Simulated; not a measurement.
# C2H5F3OSi: a spread of methods and bases

How do the results and run time of C2H5F3OSi respond when the settings are drawn wide?

Computed with an electronic-structure code, Gaussian basis. Level: the settings change from run to run.

## 1. The relaxed structure

An earlier PBE0-D4 in a triple-zeta def2 set relaxation fixed the geometry.

SMILES `CCO[Si](F)(F)F`, 12 atoms, charge 0, spin multiplicity 1.

Atoms are counted from 1 here; the program's logs count them from 0.

Bond lengths: C1–C2 1.505 Å, C1–H8 1.091 Å, C1–H9 1.092 Å, C1–H10 1.091 Å, C2–O3 1.427 Å, C2–H11 1.095 Å, C2–H12 1.095 Å, O3–Si4 1.596 Å, Si4–F5 1.574 Å, Si4–F6 1.567 Å, Si4–F7 1.574 Å. Angles: C2–C1–H8 110.6°, C2–C1–H9 110.0°, C2–C1–H10 110.6°, H8–C1–H9 108.5°, H8–C1–H10 108.5°, H9–C1–H10 108.5°, C1–C2–O3 108.9°, C1–C2–H11 110.7°, C1–C2–H12 110.7°, O3–C2–H11 109.2°, O3–C2–H12 109.1°, H11–C2–H12 108.0°, C2–O3–Si4 126.9°, O3–Si4–F5 112.3°, O3–Si4–F6 108.5°, O3–Si4–F7 112.3°, F5–Si4–F6 108.5°, F5–Si4–F7 106.6° and more.

## 2. SVWN5/ANO-RCC-VTZP

Options: coordinates scaled by 1.12.

Contents of in.yaml:

```yaml
crystal:
  periodic: [false, false, false]
  atoms:
    - {symbol: C, position_ang: [-0.091088, -1.980500, 0.878452]}
    - {symbol: C, position_ang: [0.538794, -0.651230, 0.054489]}
    - {symbol: O, position_ang: [-0.564984, 0.503729, 0.012644]}
    - {symbol: Si, position_ang: [-0.396843, 2.121382, -0.728645]}
    - {symbol: F, position_ang: [0.906897, 3.058315, -0.000538]}
    - {symbol: F, position_ang: [-1.902482, 2.994168, -0.505539]}
    - {symbol: F, position_ang: [-0.050518, 2.033111, -2.454939]}
    - {symbol: H, position_ang: [-0.390649, -1.675222, 2.023447]}
    - {symbol: H, position_ang: [0.739061, -2.878095, 0.920078]}
    - {symbol: H, position_ang: [-1.090782, -2.402023, 0.315500]}
    - {symbol: H, position_ang: [1.543759, -0.228488, 0.616211]}
    - {symbol: H, position_ang: [0.845075, -0.956750, -1.093079]}
basis:
  gaussian: {orbitals: ANO-RCC-VTZP}
hamiltonian: {xc: {name: SVWN5}}
output: {forces: true}
```

Run with:

```bash
$ dft run in.yaml --threads 4 --pin off --events-out ev --progress --plain --max-ram 11315MiB
```

Standard output:

```text
Functional definition: SVWN5
  name "SVWN5"
  cite "Dirac, Proc. Camb. Phil. Soc. 26, 376 (1930) doi:10.1017/S0305004100016108"
  cite "Slater, Phys. Rev. 81, 385 (1951) doi:10.1103/PhysRev.81.385"
  cite "Vosko, Wilk & Nusair, Can. J. Phys. 58, 1200 (1980) doi:10.1139/p80-159"
  exchange = slater_x
  correlation = vwn5_c
1917 factors; their error is unknown
mean field evaluation 1: about -20135.2776 eV, gradient 8.4e1 eV
mean field evaluation 2: about -20073.2311 eV, gradient 1.9e2 eV
mean field evaluation 4: about -20147.8746 eV, gradient 1.8e1 eV
mean field evaluation 8: about -20148.3772 eV, gradient 1.6e-1 eV
mean field evaluation 16: about -20148.3232 eV, gradient 3.7e-3 eV
mean field -20148.32318575 eV, -740.4372200522 hartree, gradient 3.2e-5 eV, S^2 0.000000; 0 other end points of the search recorded, 0 dependent functions left out
the calculation of the forces begins
reference -20148.32326526 eV, -740.4372229741 hartree; 33, 33 occupied and 251, 251 virtual orbitals, 1917 factors
Total energy: -20148.32326526 eV, -740.4372229741 hartree
Relativity: scalar
Atom 0 at    -0.091088    -1.980500     0.878452 Å, force    -0.198567     0.650465    -0.195816 eV/Å
Atom 1 at     0.538794    -0.651230     0.054489 Å, force     0.206249    -0.180555    -0.002922 eV/Å
Atom 2 at    -0.564984     0.503729     0.012644 Å, force     2.058548     1.245793    -1.337728 eV/Å
Atom 3 at    -0.396843     2.121382    -0.728645 Å, force     0.240227    -0.146219    -0.035400 eV/Å
Atom 4 at     0.906897     3.058315    -0.000538 Å, force    -3.188443    -2.207166    -1.804069 eV/Å
Atom 5 at    -1.902482     2.994168    -0.505539 Å, force     3.838709    -2.250216    -0.557591 eV/Å
Atom 6 at    -0.050518     2.033111    -2.454939 Å, force    -0.853672     0.292916     4.179578 eV/Å
Atom 7 at    -0.390649    -1.675222     2.023447 Å, force     0.738461    -0.623668    -2.714386 eV/Å
Atom 8 at     0.739061    -2.878095     0.920078 Å, force    -1.804248     2.223697    -0.206644 eV/Å
Atom 9 at    -1.090782    -2.402023     0.315500 Å, force     2.365382     1.065175     1.254045 eV/Å
Atom 10 at     1.543759    -0.228488     0.616211 Å, force    -2.490650    -0.858777    -1.220903 eV/Å
Atom 11 at     0.845075    -0.956750    -1.093079 Å, force    -0.911997     0.788556     2.641837 eV/Å
Dipole moment:     0.263108    -0.721178     0.196777 e Å
```

Run time: 8 s. Hardware: 4 threads of Arm Neoverse V1, shared host; peak memory 0.65 GiB.

Largest force 4.484 eV/Å, dipole 3.81 D.

## 3. B3LYP/x2c-TZVPPall

Options: coordinates scaled by 1.12.

Edit in.yaml of step 2 so:

```diff
@@ -16,4 +16,3 @@
 basis:
-  gaussian: {orbitals: ANO-RCC-VTZP}
-hamiltonian: {xc: {name: SVWN5}}
-output: {forces: true}
+  gaussian: {orbitals: x2c-TZVPPall}
+hamiltonian: {xc: {name: B3LYP}}
```

The command is unchanged.

Standard output:

```text
Functional definition: B3LYP
  name "B3LYP"
  cite "Stephens, Devlin, Chabalowski & Frisch, J. Phys. Chem. 98, 11623 (1994) doi:10.1021/j100096a001"
  cite "Becke, Phys. Rev. A 38, 3098 (1988) doi:10.1103/PhysRevA.38.3098"
  cite "Lee, Yang & Parr, Phys. Rev. B 37, 785 (1988) doi:10.1103/PhysRevB.37.785"
  cite "Vosko, Wilk & Nusair, Can. J. Phys. 58, 1200 (1980) doi:10.1139/p80-159"
  parameter a0 = 0.2
  parameter ax = 0.72
  parameter ac = 0.81
  exchange = (1 - a0 - ax)*slater_x + ax*b88_x + a0*exact_x
  correlation = (1 - ac)*vwn_rpa_c + ac*lyp_c
1576 factors; their error is unknown
mean field evaluation 1: about -20255.4726 eV, gradient 8.0e1 eV
mean field evaluation 2: about -20229.8321 eV, gradient 1.5e2 eV
mean field evaluation 4: about -20266.3262 eV, gradient 8.9e0 eV
mean field evaluation 8: about -20266.4497 eV, gradient 1.4e-1 eV
mean field evaluation 16: about -20266.4652 eV, gradient 7.0e-4 eV
mean field -20266.46523788 eV, -744.7788603885 hartree, gradient 2.0e-5 eV, S^2 0.000000; 0 other end points of the search recorded, 0 dependent functions left out
reference -20266.46553623 eV, -744.7788713527 hartree; 33, 33 occupied and 265, 265 virtual orbitals, 1576 factors
Total energy: -20266.46553623 eV, -744.7788713527 hartree
Relativity: scalar
```

Wall time 4.8 s (4 threads of Arm Neoverse V1, shared host); peak memory 0.66 GiB.

## 4. SPW92/aug-pcseg-2

This run has unrestricted orbitals, atoms shaken by 0.03 Å, high accuracy.

Contents of in.yaml:

```yaml
crystal:
  periodic: [false, false, false]
  atoms:
    - {symbol: C, position_ang: [-0.055764, -1.789429, 0.730965]}
    - {symbol: C, position_ang: [0.474493, -0.547849, 0.065286]}
    - {symbol: O, position_ang: [-0.529541, 0.433398, 0.018506]}
    - {symbol: Si, position_ang: [-0.342236, 1.896536, -0.650717]}
    - {symbol: F, position_ang: [0.829758, 2.697035, -0.018596]}
    - {symbol: F, position_ang: [-1.666521, 2.679932, -0.481850]}
    - {symbol: F, position_ang: [-0.054883, 1.836595, -2.250784]}
    - {symbol: H, position_ang: [-0.396969, -1.488083, 1.852443]}
    - {symbol: H, position_ang: [0.661342, -2.580087, 0.802658]}
    - {symbol: H, position_ang: [-1.000089, -2.175463, 0.293203]}
    - {symbol: H, position_ang: [1.324442, -0.169432, 0.560592]}
    - {symbol: H, position_ang: [0.806176, -0.837637, -0.941345]}
basis:
  gaussian: {orbitals: aug-pcseg-2}
magnetization: {spin_polarized: true, initial_magnetization: 0}
hamiltonian: {xc: {name: SPW92}}
accuracy: high
output: {forces: true}
```

Launched as before.

Standard output:

```text
Functional definition: SPW92
  name "SPW92"
  cite "Dirac, Proc. Camb. Phil. Soc. 26, 376 (1930) doi:10.1017/S0305004100016108"
  cite "Slater, Phys. Rev. 81, 385 (1951) doi:10.1103/PhysRev.81.385"
  cite "Perdew & Wang, Phys. Rev. B 45, 13244 (1992) doi:10.1103/PhysRevB.45.13244"
  exchange = slater_x
  correlation = pw_c
6813 factors; integrals over basis functions are off by at most 3.7e-9 eV
mean field evaluation 1: about -20108.7782 eV, gradient 6.7e1 eV
mean field evaluation 2: about -20065.4946 eV, gradient 1.2e2 eV
mean field evaluation 4: about -20125.1340 eV, gradient 1.2e1 eV
mean field evaluation 8: about -20125.5828 eV, gradient 2.8e-1 eV
mean field evaluation 16: about -20125.5831 eV, gradient 1.8e-4 eV
mean field -20125.58308357 eV, -739.6015367110 hartree, gradient 6.8e-8 eV, S^2 0.000000; 0 other end points of the search recorded, 0 dependent functions left out
the calculation of the forces begins
reference -20125.58309116 eV, -739.6015369900 hartree; 33, 33 occupied and 408, 408 virtual orbitals, 6813 factors
Total energy: -20125.58309116 eV, -739.6015369900 hartree
Atom 0 at    -0.055764    -1.789429     0.730965 Å, force    -1.876466     1.681793     2.632611 eV/Å
Atom 1 at     0.474493    -0.547849     0.065286 Å, force    -1.161647    -1.542629    -0.767571 eV/Å
Atom 2 at    -0.529541     0.433398     0.018506 Å, force    -0.140535     0.983175    -0.468115 eV/Å
Atom 3 at    -0.342236     1.896536    -0.650717 Å, force     0.029524    -1.249611    -1.745104 eV/Å
Atom 4 at     0.829758     2.697035    -0.018596 Å, force     0.493188     0.283559     0.270399 eV/Å
Atom 5 at    -1.666521     2.679932    -0.481850 Å, force    -0.530351     0.315164     0.199447 eV/Å
Atom 6 at    -0.054883     1.836595    -2.250784 Å, force    -0.174087    -0.070271     1.659693 eV/Å
Atom 7 at    -0.396969    -1.488083     1.852443 Å, force     0.828815    -0.687003    -2.125316 eV/Å
Atom 8 at     0.661342    -2.580087     0.802658 Å, force     0.741909    -0.658977     0.017311 eV/Å
Atom 9 at    -1.000089    -2.175463     0.293203 Å, force     0.401207     0.193861    -0.252113 eV/Å
Atom 10 at     1.324442    -0.169432     0.560592 Å, force     1.413795     0.571401     1.012929 eV/Å
Atom 11 at     0.806176    -0.837637    -0.941345 Å, force    -0.025352     0.179537    -0.434172 eV/Å
Dipole moment:     0.215045    -0.437180     0.178826 e Å
```

It took 97 s on 4 threads of Arm Neoverse V1, shared host; peak memory 7.6 GiB.

Largest force 3.644 eV/Å, dipole 2.49 D, ⟨S²⟩ 0.000.

## 5. PBE0-DH/aug-cc-pVDZ

Options: coordinates scaled by 1.25, the search for lower states set to full.

Contents of in.yaml:

```yaml
crystal:
  periodic: [false, false, false]
  atoms:
    - {symbol: C, position_ang: [-0.101661, -2.210380, 0.980415]}
    - {symbol: C, position_ang: [0.601333, -0.726819, 0.060814]}
    - {symbol: O, position_ang: [-0.630563, 0.562197, 0.014111]}
    - {symbol: Si, position_ang: [-0.442906, 2.367614, -0.813219]}
    - {symbol: F, position_ang: [1.012162, 3.413299, -0.000601]}
    - {symbol: F, position_ang: [-2.123306, 3.341706, -0.564217]}
    - {symbol: F, position_ang: [-0.056382, 2.269097, -2.739887]}
    - {symbol: H, position_ang: [-0.435992, -1.869667, 2.258311]}
    - {symbol: H, position_ang: [0.824845, -3.212160, 1.026872]}
    - {symbol: H, position_ang: [-1.217391, -2.680829, 0.352121]}
    - {symbol: H, position_ang: [1.722945, -0.255008, 0.687735]}
    - {symbol: H, position_ang: [0.943164, -1.067802, -1.219954]}
basis:
  gaussian: {orbitals: aug-cc-pVDZ}
hamiltonian: {xc: {name: PBE0-DH}}
scf: {lower_state_search: full}
```

Launched as before.

Standard output:

```text
Functional definition: PBE0-DH
  name "PBE0-DH"
  cite "Brémond & Adamo, J. Chem. Phys. 135, 024106 (2011) doi:10.1063/1.3604569"
  cite "Perdew, Burke & Ernzerhof, Phys. Rev. Lett. 77, 3865 (1996) doi:10.1103/PhysRevLett.77.3865"
  parameter a = 1/2
  parameter c = 1/8
  exchange = (1 - a)*pbe_x + a*exact_x
  correlation = (1 - c)*pbe_c + c*(mp2_os + mp2_ss)
2028 factors; integrals over basis functions are off by at most 1.1e-3 eV
mean field evaluation 1: about -20194.4893 eV, gradient 6.6e1 eV
mean field evaluation 2: about -20194.5341 eV, gradient 6.6e1 eV
mean field evaluation 4: about -20203.0183 eV, gradient 1.2e1 eV
mean field evaluation 8: about -20203.3035 eV, gradient 1.1e0 eV
mean field evaluation 16: about -20203.3068 eV, gradient 4.1e-4 eV
mean field -20203.30680179 eV, -742.4578306727 hartree, gradient 3.8e-6 eV, S^2 0.000000; 0 other end points of the search recorded, 0 dependent functions left out
11 core orbitals not correlated: weight in the atoms' cores, before any rotation towards them, 1.000 or more for the frozen orbitals, at most 0.000 for the correlated occupied ones
reference -20203.30684319 eV, -742.4578321940 hartree; 22, 22 occupied and 177, 177 virtual orbitals, 2028 factors
second order -45.25780379 eV of doubles, -0.00000000 eV of singles
Total energy: -20208.96406866 eV, -742.6657313956 hartree
```

It took 9.5 s on 4 threads of Arm Neoverse V1, shared host; peak memory 0.7 GiB.

## 6. B97/6-31G

Set apart from the defaults: atoms shaken by 0.03 Å, density fitting with def2-universal-jkfit.

Contents of in.yaml:

```yaml
crystal:
  periodic: [false, false, false]
  atoms:
    - {symbol: C, position_ang: [-0.111274, -1.747634, 0.803599]}
    - {symbol: C, position_ang: [0.470242, -0.614212, 0.061103]}
    - {symbol: O, position_ang: [-0.502799, 0.473881, 0.074561]}
    - {symbol: Si, position_ang: [-0.320795, 1.904252, -0.686506]}
    - {symbol: F, position_ang: [0.803073, 2.766253, 0.039280]}
    - {symbol: F, position_ang: [-1.664121, 2.658345, -0.486913]}
    - {symbol: F, position_ang: [-0.033647, 1.800563, -2.161416]}
    - {symbol: H, position_ang: [-0.361322, -1.529492, 1.823360]}
    - {symbol: H, position_ang: [0.647361, -2.544828, 0.855659]}
    - {symbol: H, position_ang: [-0.955387, -2.116153, 0.229521]}
    - {symbol: H, position_ang: [1.334815, -0.209276, 0.539451]}
    - {symbol: H, position_ang: [0.735514, -0.869799, -0.957617]}
basis:
  gaussian: {orbitals: 6-31G, fitting: {mean_field: def2-universal-jkfit}}
hamiltonian: {xc: {name: B97}}
```

Same command.

Standard output:

```text
Functional definition: B97
  name "B97"
  cite "Becke, J. Chem. Phys. 107, 8554 (1997) doi:10.1063/1.475007"
  parameter cx = 0.1943
  parameter cx0 = 0.8094
  parameter cx1 = 0.5073
  parameter cx2 = 0.7481
  parameter css0 = 0.1737
  parameter css1 = 2.3487
  parameter css2 = -2.4868
  parameter cos0 = 0.9454
  parameter cos1 = 0.7471
  parameter cos2 = -4.5961
  exchange = spin_sum(e_x_unif_s*poly(b97_u_x, cx0, cx1, cx2)) + cx*exact_x
  correlation = spin_sum(e_c_pw_same_spin*poly(b97_u_same, css0, css1, css2))
      + integral(e_c_pw_opposite_spin*poly(b97_u_opposite, cos0, cos1, cos2))
676 factors; integrals over basis functions are off by at most 4.3e-2 eV
mean field evaluation 1: about -20216.0502 eV, gradient 6.9e1 eV
mean field evaluation 2: about -20208.9996 eV, gradient 9.4e1 eV
mean field evaluation 4: about -20224.8812 eV, gradient 2.4e0 eV
mean field evaluation 8: about -20224.8896 eV, gradient 4.1e-2 eV
mean field -20224.88962785 eV, -743.2509849010 hartree, gradient 6.6e-5 eV, S^2 0.000000; 0 other end points of the search recorded, 0 dependent functions left out
reference -20224.88965219 eV, -743.2509857953 hartree; 33, 33 occupied and 44, 44 virtual orbitals, 676 factors
Total energy: -20224.88965219 eV, -743.2509857953 hartree
```

It took 1.9 s on 4 threads of Arm Neoverse V1, shared host.

[end of part 1 of 2]
